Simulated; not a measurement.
# CH4BInOSi: one molecule under many settings, part 2 of 2

Gaussian basis; the settings change from run to run. Earlier steps stand in the parts before.

## (9) CAM-B3LYP/x2c-TZVPPall

Set apart from the defaults: charge +1, multiplicity 2, D3(BJ) with three-body dispersion.

Input file in.yaml:

```yaml
crystal:
  periodic: [false, false, false]
  atoms:
    - {symbol: O, position_ang: [1.304114, -2.779400, -0.214778]}
    - {symbol: C, position_ang: [0.899716, -1.702607, -0.107473]}
    - {symbol: In, position_ang: [1.832483, 0.985846, 0.616020]}
    - {symbol: B, position_ang: [0.388057, -0.371395, 0.022334]}
    - {symbol: Si, position_ang: [-1.454507, 0.262256, -0.292780]}
    - {symbol: H, position_ang: [2.934754, 2.182641, 1.099118]}
    - {symbol: H, position_ang: [-1.517088, 1.734065, -0.035931]}
    - {symbol: H, position_ang: [-1.924075, 0.056252, -1.692857]}
    - {symbol: H, position_ang: [-2.463462, -0.367647, 0.606347]}
basis:
  gaussian: {orbitals: x2c-TZVPPall}
total_charge: 1
magnetization: {spin_polarized: true, initial_magnetization: 1}
hamiltonian: {xc: {name: CAM-B3LYP}, dispersion: d3bjatm}
```

Started as:

```sh
dft run in.yaml --threads 4 --pin off --events-out ev --progress --plain --max-ram 10444MiB
```

Output:

```text
Functional definition: CAM-B3LYP
  name "CAM-B3LYP"
  cite "Yanai, Tew & Handy, Chem. Phys. Lett. 393, 51 (2004) doi:10.1016/j.cplett.2004.06.011"
  cite "Iikura, Tsuneda, Yanai & Hirao, J. Chem. Phys. 115, 3540 (2001) doi:10.1063/1.1383587"
  cite "Becke, Phys. Rev. A 38, 3098 (1988) doi:10.1103/PhysRevA.38.3098"
  cite "Lee, Yang & Parr, Phys. Rev. B 37, 785 (1988) doi:10.1103/PhysRevB.37.785"
  cite "Vosko, Wilk & Nusair, Can. J. Phys. 58, 1200 (1980) doi:10.1139/p80-159"
  parameter alpha = 0.19
  parameter beta = 0.46
  parameter omega = 0.33/bohr
  parameter ac = 0.81
  # Exact exchange under (alpha + beta erf(omega r))/r, Becke's under what is left of 1/r.
  exchange = (1 - alpha - beta)*b88_x + beta*b88_x_sr(omega) + alpha*exact_x + beta*exact_x_lr(omega)
  correlation = (1 - ac)*vwn5_c + ac*lyp_c
1694 factors; their error is unknown
361 factors; integrals over basis functions are off by at most 2.2e-5 eV
mean field evaluation 1: about -171741.4184 eV, gradient 5.0e1 eV
mean field evaluation 2: about -171688.0432 eV, gradient 1.1e2 eV
mean field evaluation 4: about -171752.4436 eV, gradient 1.4e1 eV
mean field evaluation 8: about -171753.2164 eV, gradient 1.3e-1 eV
mean field evaluation 16: about -171753.5187 eV, gradient 1.3e-3 eV
mean field -171753.51869270 eV, -6311.8253932405 hartree, gradient 7.0e-5 eV, S^2 0.755780; 0 other end points of the search recorded, 0 dependent functions left out
reference -171753.51883891 eV, -6311.8253986136 hartree; 43, 42 occupied and 208, 209 virtual orbitals, 1694 factors
Total energy: -171753.73152059 eV, -6311.8332145212 hartree
Relativity: scalar
```

Run time: 3.9 s. Hardware: 4 threads of AMD EPYC 9R45, shared host; peak memory 1.4 GiB.

⟨S²⟩ 0.756.

## (10) SPW92/def2-mTZVP

This run has multiplicity 3, restricted open-shell orbitals, the search for lower states set to off.

Edit in.yaml of step 9 so:

```diff
@@ -13,5 +13,6 @@
 basis:
-  gaussian: {orbitals: x2c-TZVPPall}
-total_charge: 1
-magnetization: {spin_polarized: true, initial_magnetization: 1}
-hamiltonian: {xc: {name: CAM-B3LYP}, dispersion: d3bjatm}
+  gaussian: {orbitals: def2-mTZVP}
+magnetization: {spin_polarized: false, initial_magnetization: 2}
+hamiltonian: {xc: {name: SPW92}}
+scf: {lower_state_search: off}
+output: {forces: true}
```

The command is unchanged.

Output:

```text
Functional definition: SPW92
  name "SPW92"
  cite "Dirac, Proc. Camb. Phil. Soc. 26, 376 (1930) doi:10.1017/S0305004100016108"
  cite "Slater, Phys. Rev. 81, 385 (1951) doi:10.1103/PhysRev.81.385"
  cite "Perdew & Wang, Phys. Rev. B 45, 13244 (1992) doi:10.1103/PhysRevB.45.13244"
  exchange = slater_x
  correlation = pw_c
these checks for a lower state are left out or cut short: stability, starts, cluster_reference, orbital_swaps, neighbouring_geometries, increment
1264 factors; their error is unknown
mean field evaluation 1: about -16790.6578 eV, gradient 6.1e1 eV
mean field evaluation 2: about -16660.3733 eV, gradient 1.7e2 eV
mean field evaluation 4: about -16799.1041 eV, gradient 4.0e1 eV
mean field evaluation 8: about -16802.7891 eV, gradient 6.5e-1 eV
mean field evaluation 16: about -16802.7770 eV, gradient 6.0e-4 eV
mean field -16802.77701444 eV, -617.4906659494 hartree, gradient 5.5e-6 eV, S^2 2.000000; 0 other end points of the search recorded, 0 dependent functions left out
the calculation of the forces begins
reference -16802.77707034 eV, -617.4906680036 hartree; 30, 28 occupied and 102, 104 virtual orbitals, 1264 factors
Total energy: -16802.77707034 eV, -617.4906680036 hartree
Atom 0 at     1.304114    -2.779400    -0.214778 Å, force     0.410501    -1.234050    -0.135223 eV/Å
Atom 1 at     0.899716    -1.702607    -0.107473 Å, force     0.145550     0.404177     0.110050 eV/Å
Atom 2 at     1.832483     0.985846     0.616020 Å, force     0.495439     1.247177     0.351096 eV/Å
Atom 3 at     0.388057    -0.371395     0.022334 Å, force    -1.120443    -0.006328    -0.264409 eV/Å
Atom 4 at    -1.454507     0.262256    -0.292780 Å, force    -0.059990     0.179912     0.018107 eV/Å
Atom 5 at     2.934754     2.182641     1.099118 Å, force     0.305874    -0.357178     0.004659 eV/Å
Atom 6 at    -1.517088     1.734065    -0.035931 Å, force     0.054905     0.086782     0.029008 eV/Å
Atom 7 at    -1.924075     0.056252    -1.692857 Å, force    -0.070514    -0.124224    -0.252410 eV/Å
Atom 8 at    -2.463462    -0.367647     0.606347 Å, force    -0.161321    -0.196268     0.139122 eV/Å
Dipole moment:     0.126447     0.109482     0.050370 e Å
Checks for a lower state left out: stability, starts, cluster_reference, orbital_swaps, neighbouring_geometries, increment
```

Run time: 0.45 s. Hardware: 4 threads of AMD EPYC 9R45, shared host.

Largest force 1.387 eV/Å, dipole 0.84 D.

## (11) All runs side by side

```
                 level  charge  multiplicity               geometry  functions  energy (eV)    time
      PBE0-DH/def2-SVP       0             1  relaxed, point charge        106   -16858.369   1.6 s
      B3LYP/def2-TZVPP       0             1                 shaken        241   -16879.573   1.8 s
   PBEsol/ANO-RCC-VTZP       0             1                relaxed        248  -171625.798    38 s
     SVWN5/def2-mTZVPP       0             1  relaxed, point charge        145   -16805.155   2.1 s
  rPW86-PBE/def2-mTZVP       0             1                 shaken        132   -16897.990   1.2 s
        r2SCANh/STO-3G       0             1                 scaled         55  -166257.824   1.6 s
      B3LYP/def2-mTZVP       0             1                 shaken        132   -16879.859  0.95 s
CAM-B3LYP/x2c-TZVPPall       1             2                relaxed        251  -171753.732   3.9 s
      SPW92/def2-mTZVP       0             3                relaxed        132   -16802.777  0.45 s
```

## (12) What came out

The summary covers parts 1 to 2.

| quantity | value |
| --- | --- |
| runs | 9 |
| quickest | SPW92/def2-mTZVP, 0.45 s |
| slowest | PBEsol/ANO-RCC-VTZP, 38 s |

In words: The runs differ in state or geometry as well as level, so their energies can't be set against each other. Run time spans a factor of 84, from SPW92/def2-mTZVP to PBEsol/ANO-RCC-VTZP. The jobs differ in tasks and options as well as level.
